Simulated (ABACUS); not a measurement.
# Bi2Te3 (Tellurobismuthite) (R-3m) in ABACUS: a series of runs

The runs below take Bi2Te3 (Tellurobismuthite) through equation of state, with PBE.

Everything below comes from runs of ABACUS 3.10.1. Logs are shortened: lines on timing, memory, paths and dates and some standing lists are left out, and cuts for length are marked.

## 1. The structure

It takes space group R-3m (No. 166, trigonal). Conventional cell: a = 4.386 Å, b = 4.386 Å, c = 30.497 Å, α = 90.00°, β = 90.00°, γ = 120.00°. Bi (site symmetry 3m) has 6 Te at 3.07 to 3.25 Å as nearest neighbours. Te (site symmetry 3m) has 3 Bi at 3.07 Å as nearest neighbours. Around Te (site symmetry -3m) lie 6 Bi at 3.25 Å.

## 2. Equation of state, PBE, 31.84 Å³/atom (volume scaled by 0.94)

INPUT

```
INPUT_PARAMETERS
suffix              Bi2Te3
calculation         scf
basis_type          lcao
pseudo_dir          ./
orbital_dir         ./
symmetry            1
dft_functional      pbe
ecutwfc             100
pseudo_rcut         7
nspin               1
nbands              45
ks_solver           genelpa
smearing_method     fd
smearing_sigma      0.00367493
scf_thr             1e-07
scf_nmax            100
mixing_type         broyden
mixing_beta         0.7
cal_force           1
cal_stress          1
out_mul             1
```

STRU

```
ATOMIC_SPECIES
Bi 208.9804 Bi.upf
Te 127.6000 Te.upf

NUMERICAL_ORBITAL
Bi_confined-atom_8au_1s1p1d.orb
Te_confined-atom_8au_1s1p1d.orb

LATTICE_CONSTANT
1.8897261246

LATTICE_VECTORS
2.1482323364 1.2402825177 9.9581458525
-2.1482323364 1.2402825177 9.9581458525
0.0000000000 -2.4805650355 9.9581458525

ATOMIC_POSITIONS
Direct

Bi
0.0
2
0.6000000000 0.6000000000 0.6000000000 1 1 1
0.4000000000 0.4000000000 0.4000000000 1 1 1

Te
0.0
3
0.7905000000 0.7905000000 0.7905000000 1 1 1
0.2095000000 0.2095000000 0.2095000000 1 1 1
0.0000000000 0.0000000000 0.0000000000 1 1 1
```

KPT

```
K_POINTS
0
Gamma
5 5 5 0 0 0
```

Potentials or basis: PseudoDojo NC SR 0.4.1 PBE standard, SZ LCAO (the cutoffs set its grid).

Started as:

```bash
$ OMP_NUM_THREADS=1 mpirun -np 4 abacus > log
```

running log:

```text
ABACUS v3.10.1

               Atomic-orbital Based Ab-initio Computation at UStc

 ------------------------------------------------------------------------------------

 READING GENERAL INFORMATION
                           global_out_dir = OUT.Bi2Te3/
                           global_in_card = INPUT
                               pseudo_dir = ./
                              orbital_dir = ./
                                    DSIZE = 4
                                    GSIZE = 1

 READING UNITCELL INFORMATION
                                    ntype = 2
                  lattice constant (Bohr) = 1.88973
              lattice constant (Angstrom) = 1

 READING ATOM TYPE 1
                               atom label = Bi
                      L=0, number of zeta = 1
                      L=1, number of zeta = 1
                      L=2, number of zeta = 1
             number of atom for this type = 2

 READING ATOM TYPE 2
                               atom label = Te
                      L=0, number of zeta = 1
                      L=1, number of zeta = 1
                      L=2, number of zeta = 1
             number of atom for this type = 3

                        TOTAL ATOM NUMBER = 5
DIRECT COORDINATES
    atom                   x                   y                   z     mag                  vx                  vy                  vz
taud_Bi1            0.6000000000        0.6000000000        0.6000000000  0.0000        0.0000000000        0.0000000000        0.0000000000
taud_Bi2            0.4000000000        0.4000000000        0.4000000000  0.0000        0.0000000000        0.0000000000        0.0000000000
taud_Te1            0.7905000000        0.7905000000        0.7905000000  0.0000        0.0000000000        0.0000000000        0.0000000000
taud_Te2            0.2095000000        0.2095000000        0.2095000000  0.0000        0.0000000000        0.0000000000        0.0000000000
taud_Te3            0.0000000000        0.0000000000        0.0000000000  0.0000        0.0000000000        0.0000000000        0.0000000000

                          Volume (Bohr^3) = 1074.31
                             Volume (A^3) = 159.196

 Lattice vectors: (Cartesian coordinate: in unit of a_0)
             +2.14823            +1.24028            +9.95815
             -2.14823            +1.24028            +9.95815
                   +0            -2.48057            +9.95815
 Reciprocal vectors: (Cartesian coordinate: in unit of 2 pi/a_0)
            +0.232749           +0.134378          +0.0334734
            -0.232749           +0.134378          +0.0334734
                   +0           -0.268756          +0.0334734
 The esolver type has been set to : ksdft_lcao

                PAO radial cut off (Bohr) = 7

 Read in pseudopotential file is Bi.upf
                     pseudopotential type = NC
          exchange-correlation functional = PBE
                 nonlocal core correction = 1
                        valence electrons = 15
                                     lmax = 2
                           number of zeta = 3
[... 7 lines left out ...]
                PAO radial cut off (Bohr) = 7

 Read in pseudopotential file is Te.upf
                     pseudopotential type = NC
          exchange-correlation functional = PBE
                 nonlocal core correction = 1
                        valence electrons = 16
                                     lmax = 2
                           number of zeta = 3
[... 5 lines left out ...]
                           L of projector = 2
                           L of projector = 2
     initial pseudo atomic orbital number = 45

 SETUP THE ELECTRONS NUMBER
            electron number of element Bi = 15
      total electron number of element Bi = 30
            electron number of element Te = 16
      total electron number of element Te = 48
            AUTOSET number of electrons:  = 78
                           occupied bands = 39
                                   NLOCAL = 45
                                   NBANDS = 45
                                   NBANDS = 45
                                   NLOCAL = 45

%%%%%%%%%%%%%%%%%%%%%%%%%%%%%%%%%%%%%%%%%%%%%%%%%%%%%%%%%%%%%%%%%%%%%%%%%%%%%%%%%%%%%%%%%%%%%%%%%%%%%%%%%%
 Warning: the number of valence electrons in pseudopotential > 5 for Bi: [Xe] 4f14 5d10 6s2 6p3
 Warning: the number of valence electrons in pseudopotential > 6 for Te: [Kr] 4d10 5s2 5p4
 Pseudopotentials with additional electrons can yield (more) accurate outcomes, but may be less efficient.
 If you're confident that your chosen pseudopotential is appropriate, you can safely ignore this warning.
%%%%%%%%%%%%%%%%%%%%%%%%%%%%%%%%%%%%%%%%%%%%%%%%%%%%%%%%%%%%%%%%%%%%%%%%%%%%%%%%%%%%%%%%%%%%%%%%%%%%%%%%%%

 SETUP THE PLANE WAVE BASIS
 energy cutoff for charge/potential (unit:Ry) = 400
            fft grid for charge/potential = [ 125, 125, 125 ]
                        fft grid division = [ 5, 5, 5 ]
        big fft grid for charge/potential = [ 25, 25, 25 ]
                                     nbxx = 4375
                                     nrxx = 546875

 SETUP PLANE WAVES FOR CHARGE/POTENTIAL
                    number of plane waves = 145145
                         number of sticks = 4893

 PARALLEL PW FOR CHARGE/POTENTIAL
     PROC   COLUMNS(POT)             PW
        1           1223          36286
        2           1223          36287
        3           1223          36286
        4           1224          36286
 --------------- sum -------------------
        4           4893         145145
                            number of |g| = 9613
                                  max |g| = 36.1796
                                  min |g| = 0.0100842

----------- Double Check Mixing Parameters Begin ------------
mixing_type: broyden
[... 40 lines left out ...]
                              POINT GROUP = D_3d
                                       C2 = 3
                                       C3 = 2
                                       C4 = 0
                                       C6 = 0
                                       S1 = 3
                                       S3 = 0
                                       S4 = 0
                                       S6 = 2
               POINT GROUP IN SPACE GROUP = D_3d

 SETUP K-POINTS
                                    nspin = 1
                   Input type of k points = Monkhorst-Pack(Gamma)
                                   nkstot = 125
                       right hand lattice = 1
(for reciprocal lattice: )
                             BRAVAIS TYPE = 7
                     BRAVAIS LATTICE NAME = 07. Rhombohedral (Trigonal) cell
                                    ibrav = 7
                       right hand lattice = 1
(for k-lattice: )
                             BRAVAIS TYPE = 7
                     BRAVAIS LATTICE NAME = 07. Rhombohedral (Trigonal) cell
                                    ibrav = 7
                       right hand lattice = 1
                        ROTATION MATRICES = 12
                               nkstot_ibz = 19
K-POINTS REDUCTION ACCORDING TO SYMMETRY
     IBZ    DIRECT_X    DIRECT_Y    DIRECT_Z  WEIGHT  ibz2bz
       1  0.00000000  0.00000000  0.00000000  0.0080       0
       2  0.20000000  0.00000000  0.00000000  0.0480       1
       3  0.40000000  0.00000000  0.00000000  0.0480       2
       4  0.20000000  0.20000000  0.00000000  0.0480       6
       5  0.40000000  0.20000000  0.00000000  0.0960       7
       6 -0.20000000  0.40000000  0.00000000  0.0960       8
[... 11 lines left out ...]
      18  0.40000000  0.40000000  0.40000000  0.0160      62
      19 -0.40000000  0.40000000  0.40000000  0.0480      63

                               nkstot now = 19
[... K-POINTS DIRECT COORDINATES: 19 rows ...]

           k-point number in this process = 19
       minimum distributed K point number = 19
[... stars of the k points ...]

[... K-POINTS CARTESIAN COORDINATES: 19 rows ...]

[... K-POINTS DIRECT COORDINATES: 19 rows ...]

 SETUP PLANE WAVES FOR WAVE FUNCTIONS
     energy cutoff for wavefunc (unit:Ry) = 100
              fft grid for wave functions = [ 125, 125, 125 ]
                    number of plane waves = 22301
                         number of sticks = 1405

 PARALLEL PW FOR WAVE FUNCTIONS
     PROC   COLUMNS(POT)             PW
        1            351           5575
        2            351           5575
        3            352           5576
        4            351           5575
 --------------- sum -------------------
        4           1405          22301

 SET NONLOCAL PSEUDOPOTENTIAL PROJECTORS
 SET NONLOCAL PSEUDOPOTENTIAL PROJECTORS
 max number of nonlocal projetors among all species is 6

 -------------------------------------------
 SELF-CONSISTENT
 -------------------------------------------

 SETUP SEARCHING RADIUS FOR PROGRAM TO SEARCH ADJACENT ATOMS
                  longest orb rcut (Bohr) = 8
   longest nonlocal projector rcut (Bohr) = 2.54
                     search radius (Bohr) = 21.1
              searching radius is (Bohr)) = 21.1
         searching radius unit is (Bohr)) = 1.89
                         PeriodicBoundary = 1
                        Radius(unit:lat0) = 11.2
                                   glayer = [ 5, 5, 5 ]
                             glayer_minus = [ 4, 4, 4 ]

Find the coordinate range of the input atom(unit:lat0).
                                  min_tau = [ -17.2, -19.8, -119 ]
                                  max_tau = [ 17.2, 19.8, 143 ]
                                BoxNumber = [ 9, 9, 9 ]

 SETUP EXTENDED REAL SPACE GRID FOR GRID INTEGRATION
                          real space grid = [ 125, 125, 125 ]
                 big cell numbers in grid = [ 25, 25, 25 ]
             meshcell numbers in big cell = [ 5, 5, 5 ]
                        extended fft grid = [ 29, 29, 29 ]
                dimension of extened grid = [ 84, 84, 84 ]
                            UnitCellTotal = 125
              Atom number in sub-FFT-grid = 5
    Local orbitals number in sub-FFT-grid = 45
                                ParaV.nnr = 11887
                                 init_chg = atomic

 LCAO ALGORITHM --------------- ION=   1  ELEC=   1--------------------------------

 Density error is 0.0322540508744
----------------------------------------------------------
     Energy           Rydberg                 eV
----------------------------------------------------------
 E_KohnSham     -957.1592623642      -13022.8198616300
 E_Harris       -955.8059149296      -13004.4066251463
 E_Fermi        0.8184901641         11.1361299893
----------------------------------------------------------
[... 91 lines left out ...]
 Density error is 9.3450341032e-08
----------------------------------------------------------
     Energy           Rydberg                 eV
----------------------------------------------------------
 E_KohnSham     -957.2041584853      -13023.4307046946
 E_KS(sigma->0) -957.2041311145      -13023.4303322963
 E_Harris       -957.2041616549      -13023.4307478195
 E_band         -64.9301648570       -883.4202141340
 E_one_elec     -373.9569866214      -5087.9458249608
 E_Hartree      224.9855842055       3061.0859130542
 E_xc           -234.8493356223      -3195.2891359770
 E_Ewald        -573.3833657056      -7801.2809120144
 E_entropy(-TS) -0.0000547415        -0.0007447966
 E_descf        0.0000000000         0.0000000000
 E_exx          0.0000000000         0.0000000000
 E_Fermi        0.8269757289         11.2515820201
----------------------------------------------------------

 charge density convergence is achieved
 final etot is -13023.430705 eV
 EFERMI = 11.25158202 eV

 STATE ENERGY(eV) AND OCCUPATIONS    NSPIN == 1
 1/19 kpoint (Cartesian) = 0.0000 0.0000 0.0000 (4544 pws)
       1       -25.8405      0.0160000
       2       -25.8405      0.0160000
       3       -25.8306      0.0160000
       4       -25.8306      0.0160000
       5       -25.8235      0.0160000
       6       -25.8234      0.0160000
[... 272 lines left out ...]
      44        14.5946    1.76217e-30
      45        15.1672    1.87324e-35

[... levels at 13 further k points ...]

 correction force for each atom along direction 1 is 1.95818e-14
 correction force for each atom along direction 2 is -1.16429e-14
 correction force for each atom along direction 3 is -2.79274e-14
------------------------------------------------------------------------------------------
 TOTAL-FORCE (eV/Angstrom)
------------------------------------------------------------------------------------------
                       Bi1         0.0000000000         0.0000000000         0.6770808753
                       Bi2         0.0000000000         0.0000000000        -0.6770808753
                       Te1         0.0000000000         0.0000000000         1.3768292636
                       Te2         0.0000000000         0.0000000000        -1.3768292636
                       Te3         0.0000000000         0.0000000000         0.0000000000
------------------------------------------------------------------------------------------

----------------------------------------------------------------
 TOTAL-STRESS (KBAR)
----------------------------------------------------------------
       124.8573078346        -0.0000000000        -0.0000000000
         0.0000000000       124.8573078284         0.0000000004
        -0.0000000000         0.0000000004       126.0484913974
----------------------------------------------------------------
 TOTAL-PRESSURE: 125.254369 KBAR

 --------------------------------------------
 !FINAL_ETOT_IS -13023.4307046946087212 eV
 --------------------------------------------
```

Wall time 14 s (4 MPI ranks of AMD EPYC 9R45 (Zen 5), shared host); peak memory 1.1 GiB.

These settings aren't checked as converged: the numbers below hold their error.

Results:

| Quantity | Value |
| --- | --- |
| Free energy | -13023.4307 eV |
| Pressure | 12.5 GPa |
| Largest force | 1.377 eV/Å |
| Band gap on the k mesh | 0.20 eV, direct |
| Mulliken charges | Bi +0.26; Te -0.12, -0.28 e |

Caveat: the atomic orbitals were generated for these runs and aren't a published set; Mulliken charges move with the basis; spin-orbit coupling is left out, which as a rule narrows the gap of such compounds by several tenths of an eV; an odd mesh through Γ misses points on the zone boundary, where band edges often lie; the basis of atomic orbitals isn't converged, which shifts pressures, moduli and gaps; forces of over 1 eV/Å show positions far from the minimum, so gaps and moduli don't describe the material at rest.

## 3. Equation of state, PBE, 33.19 Å³/atom (volume scaled by 0.98)

INPUT is that of step 2.

STRU: that of step 2 with these lines changed.

```diff
@@ -12,5 +12,5 @@
 LATTICE_VECTORS
-2.1482323364 1.2402825177 9.9581458525
--2.1482323364 1.2402825177 9.9581458525
-0.0000000000 -2.4805650355 9.9581458525
+2.1782814357 1.2576313732 10.0974386602
+-2.1782814357 1.2576313732 10.0974386602
+0.0000000000 -2.5152627466 10.0974386602
```

KPT is that of step 2.

Potentials or basis: PseudoDojo NC SR 0.4.1 PBE standard, SZ LCAO (the cutoffs set its grid).

Started as:

```bash
$ OMP_NUM_THREADS=1 mpirun -np 4 abacus > log
```

Wall time 14 s (4 MPI ranks of AMD EPYC 9R45 (Zen 5), shared host); peak memory 1 GiB.

These settings aren't checked as converged: the numbers below hold their error.

Results:

| Property | Result |
| --- | --- |
| Free energy | -13023.8784 eV |
| Pressure | 8.8 GPa |
| Largest force | 1.007 eV/Å |
| Band gap on the k mesh | 0.21 eV, direct |
| Mulliken charges | Bi +0.27; Te -0.12, -0.29 e |

Caveat: the atomic orbitals were generated for these runs and aren't a published set; Mulliken charges move with the basis; spin-orbit coupling is left out, which as a rule narrows the gap of such compounds by several tenths of an eV; an odd mesh through Γ misses points on the zone boundary, where band edges often lie; the basis of atomic orbitals isn't converged, which shifts pressures, moduli and gaps; forces of over 1 eV/Å show positions far from the minimum, so gaps and moduli don't describe the material at rest.

## 4. Equation of state, PBE, 34.55 Å³/atom (volume scaled by 1.02)

INPUT is that of step 3.

STRU: that of step 3 with these lines changed.

```diff
@@ -12,5 +12,5 @@
 LATTICE_VECTORS
-2.1782814357 1.2576313732 10.0974386602
--2.1782814357 1.2576313732 10.0974386602
-0.0000000000 -2.5152627466 10.0974386602
+2.2075236021 1.2745143459 10.2329909245
+-2.2075236021 1.2745143459 10.2329909245
+0.0000000000 -2.5490286918 10.2329909245
```

KPT is that of step 3.

Started as:

```bash
$ OMP_NUM_THREADS=1 mpirun -np 4 abacus > log
```

Run time: 14 s. Hardware: 4 MPI ranks of AMD EPYC 9R45 (Zen 5), shared host; peak memory 1 GiB.

These settings aren't checked as converged: the numbers below hold their error.

What came out:

* Free energy: -13024.1831 eV
* Pressure: 5.7 GPa
* Largest force: 0.683 eV/Å
* Band gap on the k mesh: 0.21 eV, direct
* Mulliken charges: Bi +0.27; Te -0.12, -0.30 e

Caveat: the atomic orbitals were generated for these runs and aren't a published set; Mulliken charges move with the basis; spin-orbit coupling is left out, which as a rule narrows the gap of such compounds by several tenths of an eV; an odd mesh through Γ misses points on the zone boundary, where band edges often lie; the basis of atomic orbitals isn't converged, which shifts pressures, moduli and gaps.

## 5. Equation of state, PBE, 35.90 Å³/atom (volume scaled by 1.06)

INPUT is that of step 4.

STRU: that of step 4 with these lines changed.

```diff
@@ -12,5 +12,5 @@
 LATTICE_VECTORS
-2.2075236021 1.2745143459 10.2329909245
--2.2075236021 1.2745143459 10.2329909245
-0.0000000000 -2.5490286918 10.2329909245
+2.2360109196 1.2909615063 10.3650440818
+-2.2360109196 1.2909615063 10.3650440818
+0.0000000000 -2.5819230127 10.3650440818
```

KPT is that of step 4.

Started as:

```bash
$ OMP_NUM_THREADS=1 mpirun -np 4 abacus > log
```

Wall time 16 s (4 MPI ranks of AMD EPYC 9R45 (Zen 5), shared host); peak memory 1.2 GiB.

These settings aren't checked as converged: the numbers below hold their error.

What came out:

* Free energy: -13024.3711 eV
* Pressure: 3.2 GPa
* Largest force: 0.399 eV/Å
* Band gap on the k mesh: 0.22 eV, direct
* Mulliken charges: Bi +0.28; Te -0.13, -0.30 e

Caveat: the atomic orbitals were generated for these runs and aren't a published set; Mulliken charges move with the basis; spin-orbit coupling is left out, which as a rule narrows the gap of such compounds by several tenths of an eV; an odd mesh through Γ misses points on the zone boundary, where band edges often lie; the basis of atomic orbitals isn't converged, which shifts pressures, moduli and gaps.

## 6. Equation of state, PBE

Potentials or basis: PseudoDojo NC SR 0.4.1 PBE standard, SZ LCAO (the cutoffs set its grid).

No new run: the results of the series are fitted here.

The run converged, but some of its settings lie outside the range that counts as converged, so its numbers aren't taken as properties of the crystal.

What came out:

```
Equilibrium volume                        : 38.20 Å³/atom (rough: see the caveat)
Bulk modulus at fixed shape and positions : 45 GPa (rough)
```

Caveat: the atomic orbitals were generated for these runs and aren't a published set; the minimum lies near or beyond the end of the volumes run; the cell was scaled at fixed shape and fractional positions, which overstates the stiffness of a crystal with free parameters, most of all of layers and chains; spin-orbit coupling is left out, which moves the levels of the heavy elements; the basis of atomic orbitals isn't converged, which shifts pressures, moduli and gaps.
